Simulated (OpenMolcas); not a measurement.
# Re²⁺ among point charges: CASSCF and CASPT2 levels and susceptibility, part 2 of 2

Aim: the splitting of the states of Re²⁺ in the field of 6 point charges, its lowest levels with spin-orbit coupling and its magnetic susceptibility.

OpenMolcas 26.06; ANO-RCC-VTZP, DKH2, active space 5 electrons in 5 orbitals (5d), orbitals: per spin and parity. Surroundings: 6 point charges of -1.7 e arranged as an octahedron (Oh), 2.17 Å from the ion. The steps go on from the part before.

### 7 CASPT2: IPEA 0.25, imaginary shift 0.1 (closed shells correlated: 5s 5p)

Contents of a.inp:

```
>>> COPY JOB001 $Project.JobIph
&CASPT2
Multistate=1 1
Frozen=14 16
IPEA=0.25
Imaginary=0.1
MaxIter=60
WThr=0.0 0.3 0.05
PrWF=0.5
NoMix
>>> COPY JOB002 $Project.JobIph
&CASPT2
Multistate=24 1 2 3 4 5 6 7 8 9 10 11 12 13 14 15 16 17 18 19 20 21 22
23 24
NoMult
Frozen=14 16
IPEA=0.25
Imaginary=0.1
MaxIter=60
WThr=0.0 0.3 0.05
PrWF=0.5
NoMix
>>> COPY JOB003 $Project.JobIph
&CASPT2
Multistate=75 1 2 3 4 5 6 7 8 9 10 11 12 13 14 15 16 17 18 19 20 21 22
23 24 25 26 27 28 29 30 31 32 33 34 35 36 37 38 39 40 41 42 43 44 45 46
47 48 49 50 51 52 53 54 55 56 57 58 59 60 61 62 63 64 65 66 67 68 69 70
71 72 73 74 75
NoMult
Frozen=14 16
IPEA=0.25
Imaginary=0.1
MaxIter=60
WThr=0.0 0.3 0.05
PrWF=0.5
NoMix
```

Standard output:

```text
Orbital specifications:
      -----------------------

      Symmetry species                           1   2
                                                ag  au
      Frozen orbitals                           14  16
      Inactive orbitals                          1   3
      Active orbitals                            5   0
      Secondary orbitals                        31  34
      Deleted orbitals                           0   0
      Number of basis functions                 51  53
Type of calculation                        SS-CASPT2
      Fock operator                              state-specific
      IPEA shift                                 0.25
      Real shift                                 0.00
      Imaginary shift                            0.10
      The input orbitals will be transformed to quasi-canonical
Reference energy:      -16680.8037568893
      E2 (Non-variational):      -0.3087439120
      Shift correction:          -0.0001602037
      E2 (Variational):          -0.3089041157
      Total energy:          -16681.1126610050
      Residual norm:              0.0000004744
      Reference weight:           0.94536
      Contributions to the CASPT2 correlation energy
      Active & Virtual Only:         -0.0521116230
      One Inactive Excited:          -0.1505544090
      Two Inactive Excited:          -0.1060778800
::    CASPT2 Root  1     Total energy: -16681.11266100
Orbital specifications:
      -----------------------

      Symmetry species                           1   2
                                                ag  au
      Frozen orbitals                           14  16
      Inactive orbitals                          1   3
      Active orbitals                            5   0
      Secondary orbitals                        31  34
      Deleted orbitals                           0   0
      Number of basis functions                 51  53
Type of calculation                        SS-CASPT2
      Fock operator                              state-specific
      IPEA shift                                 0.25
      Real shift                                 0.00
      Imaginary shift                            0.10
      The input orbitals will be transformed to quasi-canonical
Reference energy:      -16680.7468401917
      E2 (Non-variational):      -0.3250156987
      Shift correction:          -0.0003221393
      E2 (Variational):          -0.3253378380
      Total energy:          -16681.0721780298
      Residual norm:              0.0000006344
      Reference weight:           0.93613
      Contributions to the CASPT2 correlation energy
      Active & Virtual Only:         -0.0692033886
      One Inactive Excited:          -0.1454835069
      Two Inactive Excited:          -0.1103288032
Reference energy:      -16680.7468401917
      E2 (Non-variational):      -0.3250314313
      Shift correction:          -0.0003239481
      E2 (Variational):          -0.3253553794
      Total energy:          -16681.0721955711
      Residual norm:              0.0000006294
      Reference weight:           0.93607
      Contributions to the CASPT2 correlation energy
      Active & Virtual Only:         -0.0692255389
      One Inactive Excited:          -0.1454769834
      Two Inactive Excited:          -0.1103289091
::    CASPT2 Root  1     Total energy: -16681.07217803
::    CASPT2 Root  2     Total energy: -16681.07219557
::    CASPT2 Root  3     Total energy: -16681.07217686
::    CASPT2 Root  4     Total energy: -16681.05526332
::    CASPT2 Root  5     Total energy: -16681.05525005
::    CASPT2 Root  6     Total energy: -16681.05526184
::    CASPT2 Root  7     Total energy: -16681.02869881
::    CASPT2 Root  8     Total energy: -16681.02868858
::    CASPT2 Root  9     Total energy: -16681.02465658
::    CASPT2 Root 10     Total energy: -16681.02653403
::    CASPT2 Root 11     Total energy: -16681.02654980
::    CASPT2 Root 12     Total energy: -16681.02608730
::    CASPT2 Root 13     Total energy: -16681.01101838
::    CASPT2 Root 14     Total energy: -16681.01090697
::    CASPT2 Root 15     Total energy: -16680.99281145
::    CASPT2 Root 16     Total energy: -16680.99210915
::    CASPT2 Root 17     Total energy: -16680.99223227
::    CASPT2 Root 18     Total energy: -16680.96240405
::    CASPT2 Root 19     Total energy: -16680.94817415
::    CASPT2 Root 20     Total energy: -16680.94819502
::    CASPT2 Root 21     Total energy: -16680.94750767
::    CASPT2 Root 22     Total energy: -16680.92501975
::    CASPT2 Root 23     Total energy: -16680.92510684
::    CASPT2 Root 24     Total energy: -16680.92481175
Orbital specifications:
      -----------------------

      Symmetry species                           1   2
                                                ag  au
      Frozen orbitals                           14  16
      Inactive orbitals                          1   3
      Active orbitals                            5   0
      Secondary orbitals                        31  34
      Deleted orbitals                           0   0
      Number of basis functions                 51  53
Type of calculation                        SS-CASPT2
      Fock operator                              state-specific
      IPEA shift                                 0.25
      Real shift                                 0.00
      Imaginary shift                            0.10
      The input orbitals will be transformed to quasi-canonical
Reference energy:      -16680.7375807578
      E2 (Non-variational):      -0.3339699632
      Shift correction:          -0.0002910594
      E2 (Variational):          -0.3342610226
      Total energy:          -16681.0718417804
      Residual norm:              0.0000000546
      Reference weight:           0.93246
      Contributions to the CASPT2 correlation energy
      Active & Virtual Only:         -0.0783717325
      One Inactive Excited:          -0.1433616755
      Two Inactive Excited:          -0.1122365552
Reference energy:      -16680.7375807578
      E2 (Non-variational):      -0.3335514815
      Shift correction:          -0.0002853967
      E2 (Variational):          -0.3338368782
      Total energy:          -16681.0714176360
      Residual norm:              0.0000001247
      Reference weight:           0.93291
      Contributions to the CASPT2 correlation energy
      Active & Virtual Only:         -0.0780444701
      One Inactive Excited:          -0.1433405570
      Two Inactive Excited:          -0.1121664545
::    CASPT2 Root  1     Total energy: -16681.07184178
::    CASPT2 Root  2     Total energy: -16681.07141764
::    CASPT2 Root  3     Total energy: -16681.07141336
::    CASPT2 Root  4     Total energy: -16681.03578966
::    CASPT2 Root  5     Total energy: -16681.02830163
::    CASPT2 Root  6     Total energy: -16681.02830435
::    CASPT2 Root  7     Total energy: -16681.02808697
::    CASPT2 Root  8     Total energy: -16681.02582292
::    CASPT2 Root  9     Total energy: -16681.02579460
::    CASPT2 Root 10     Total energy: -16681.02603920
::    CASPT2 Root 11     Total energy: -16681.02311266
::    CASPT2 Root 12     Total energy: -16681.02320818
::    CASPT2 Root 13     Total energy: -16681.00599691
::    CASPT2 Root 14     Total energy: -16681.00656097
::    CASPT2 Root 15     Total energy: -16681.00628077
::    CASPT2 Root 16     Total energy: -16680.99029461
::    CASPT2 Root 17     Total energy: -16680.99241686
::    CASPT2 Root 18     Total energy: -16680.99216945
::    CASPT2 Root 19     Total energy: -16680.99145209
::    CASPT2 Root 20     Total energy: -16680.99134560
::    CASPT2 Root 21     Total energy: -16680.99135818
::    CASPT2 Root 22     Total energy: -16680.98483098
::    CASPT2 Root 23     Total energy: -16680.98483087
::    CASPT2 Root 24     Total energy: -16680.98507303
::    CASPT2 Root 25     Total energy: -16680.98242549
::    CASPT2 Root 26     Total energy: -16680.96746053
::    CASPT2 Root 27     Total energy: -16680.96769374
::    CASPT2 Root 28     Total energy: -16680.96234890
::    CASPT2 Root 29     Total energy: -16680.96235164
::    CASPT2 Root 30     Total energy: -16680.96334603
```

This run: 36 s of run time, 1 thread of Arm Neoverse V1, shared host.

SS-CASPT2: lowest energy less the reference's lowest, -0.3089 hartree; reference weights 0.916 to 0.945.

Spin-free states, with their symmetry labels:

| state | degeneracy | E (cm-1) | free-ion L (%) |
| --- | --- | --- | --- |
| 6A1 | 1 | 0 | S (100) |
| 4T1 | 3 | 8884 | G (59) |
| 2T2 | 3 | 9021 | I (32) |
| 4T2 | 3 | 12598 | G (58) |
| 2A2 | 1 | 16871 | I (56) |
| 4E | 2 | 18429 | G (97) |
| 2T1 | 3 | 18530 | I (61) |
| 4T2 | 3 | 18934 | D (63) |
| 2T2 | 3 | 19045 | I (52) |
| 4A1 | 1 | 19315 | G (100) |
| 2E | 2 | 19643 | I (38) |
| 4E | 2 | 22320 | D (97) |
| 2T1 | 3 | 23348 | F (42) |
| 4T1 | 3 | 26398 | F (45) |
| 2E | 2 | 26418 | I (49) |
| 2T2 | 3 | 26617 | I (50) |
| 2A1 | 1 | 26856 | I (88) |
| 2T2 | 3 | 28038 | D (51) |
| 2A1 | 1 | 28583 | G (79) |
| 2E | 2 | 31842 | G (78) |
| 2T2 | 3 | 32171 | F (57) |
| 2T1 | 3 | 32917 | H (72) |
| 4A2 | 1 | 32978 | F (100) |
| 2A2 | 1 | 33721 | F (74) |

With spin-orbit coupling:

| E (cm-1) | Degeneracy | Label | 2S+1 | g |
| --- | --- | --- | --- | --- |
| 0 | 2 | Γ7 | 6 | 3.01 3.01 3.01 |
| 550 | 4 | Γ8 | 6 |  |
| 4950 | 2 | Γ7 | 2 | 2.53 2.53 2.53 |
| 9180 | 4 | Γ8 | 4 |  |
| 10190 | 4 | Γ8 | 4 |  |
| 11480 | 2 | Γ6 | 4 | 2.45 2.45 2.45 |
| 12280 | 4 | Γ8 | 4 |  |
| 12680 | 2 | Γ7 | 4 | 1.77 1.77 1.77 |
| 14580 | 2 | Γ6 | 4 | 3.26 3.26 3.26 |
| 14780 | 4 | Γ8 | 4 |  |
| 15230 | 2 | Γ7 | 4 | 2.42 2.42 2.42 |
| 15320 | 4 | Γ8 | 4 |  |
| 17340 | 4 | Γ8 | 2 |  |
| 17560 | 2 | Γ7 | 2 | 0.27 0.27 0.27 |
| 18420 | 2 | Γ6 | 4 | 0.86 0.86 0.86 |
| 19050 | 4 | Γ8 | 4 |  |
| 19740 | 2 | Γ7 | 4 | 0.93 0.93 0.93 |
| 20080 | 4 | Γ8 | 4 |  |
| 20620 | 2 | Γ6 | 4 | 2.84 2.84 2.84 |
| 21430 | 4 | Γ8 | 4 |  |
| 21980 | 4 | Γ8 | 4 |  |
| 23300 | 4 | Γ8 | 4 |  |
| 23370 | 4 | Γ8 | 2 |  |
| 23380 | 2 | Γ7 | 4 | 0.83 0.83 0.83 |

Powder χT (cm³ K/mol): 0.86 at 2 K, 0.88 at 5 K, 0.92 at 10 K, 0.98 at 20 K, 1.19 at 50 K, 1.53 at 100 K, 1.87 at 150 K, 2.20 at 200 K, 2.48 at 250 K, 2.72 at 300 K.

A ligand-field fit to the states below 45000 cm-1 gives 10Dq = 12443 cm-1, B = 550 cm-1 and C = 2655 cm-1 (C/B = 4.83), with a deviation of 954 cm-1.

### 8 The methods side by side

A. CASSCF
B. SS-CASPT2, IPEA 0.25, imaginary shift 0.1 (closed shells correlated: 5s 5p)

| method | ground state | first gap with spin-orbit (cm-1) | χT at 300 K |
| --- | --- | --- | --- |
| A | 6A1 | 160.3 | 3.98 |
| B | 6A1 | 550.2 | 2.72 |

### 9 Results

The summary covers parts 1 to 2.

| quantity | value |
| --- | --- |
| method | SS-CASPT2, IPEA 0.25, imaginary shift 0.1 (closed shells correlated: 5s 5p) |
| spin-free ground state | 6A1, 1-fold in its orbital part |
| lowest level | 2-fold Γ7, g = 3.01, 3.01, 3.01 |
| next level | 550.2 cm⁻¹ |
| χT at 300 K | 2.72 cm³ K/mol |
| effective moment at 300 K | 4.66 μB |

Cost by method:

| method | time of its own steps | time with the reference |
| --- | --- | --- |
| A. CASSCF | 33 s | 33 s |
| B. SS-CASPT2, IPEA 0.25, imaginary shift 0.1, +5s 5p | 36 s | 69 s |

Times are of one thread on a shared host.

In words: The spin-free ground state (6A1) comes to 100 % from free-ion S terms and keeps the highest spin of the shell. χT at 300 K is 2.72, against 4.39 cm³ K/mol for the spin alone, so spin-orbit coupling lowers it. An active space of the d shell alone favours high spin; real ions in strong fields can be low spin. A ligand-field fit to the states below 45000 cm-1 gives 10Dq = 12443 cm-1, B = 550 cm-1 and C = 2655 cm-1 (C/B = 4.83), with a deviation of 954 cm-1. CASPT2 does not keep the components of a term degenerate, and the means are used. The field of point charges can differ much from that of real complexes. With metal d orbitals alone active, the gaps between spin states are rough; where two lie within a few thousand cm-1, their order is open. Point charges carry no covalency, so the field is a model and not that of real ligands.
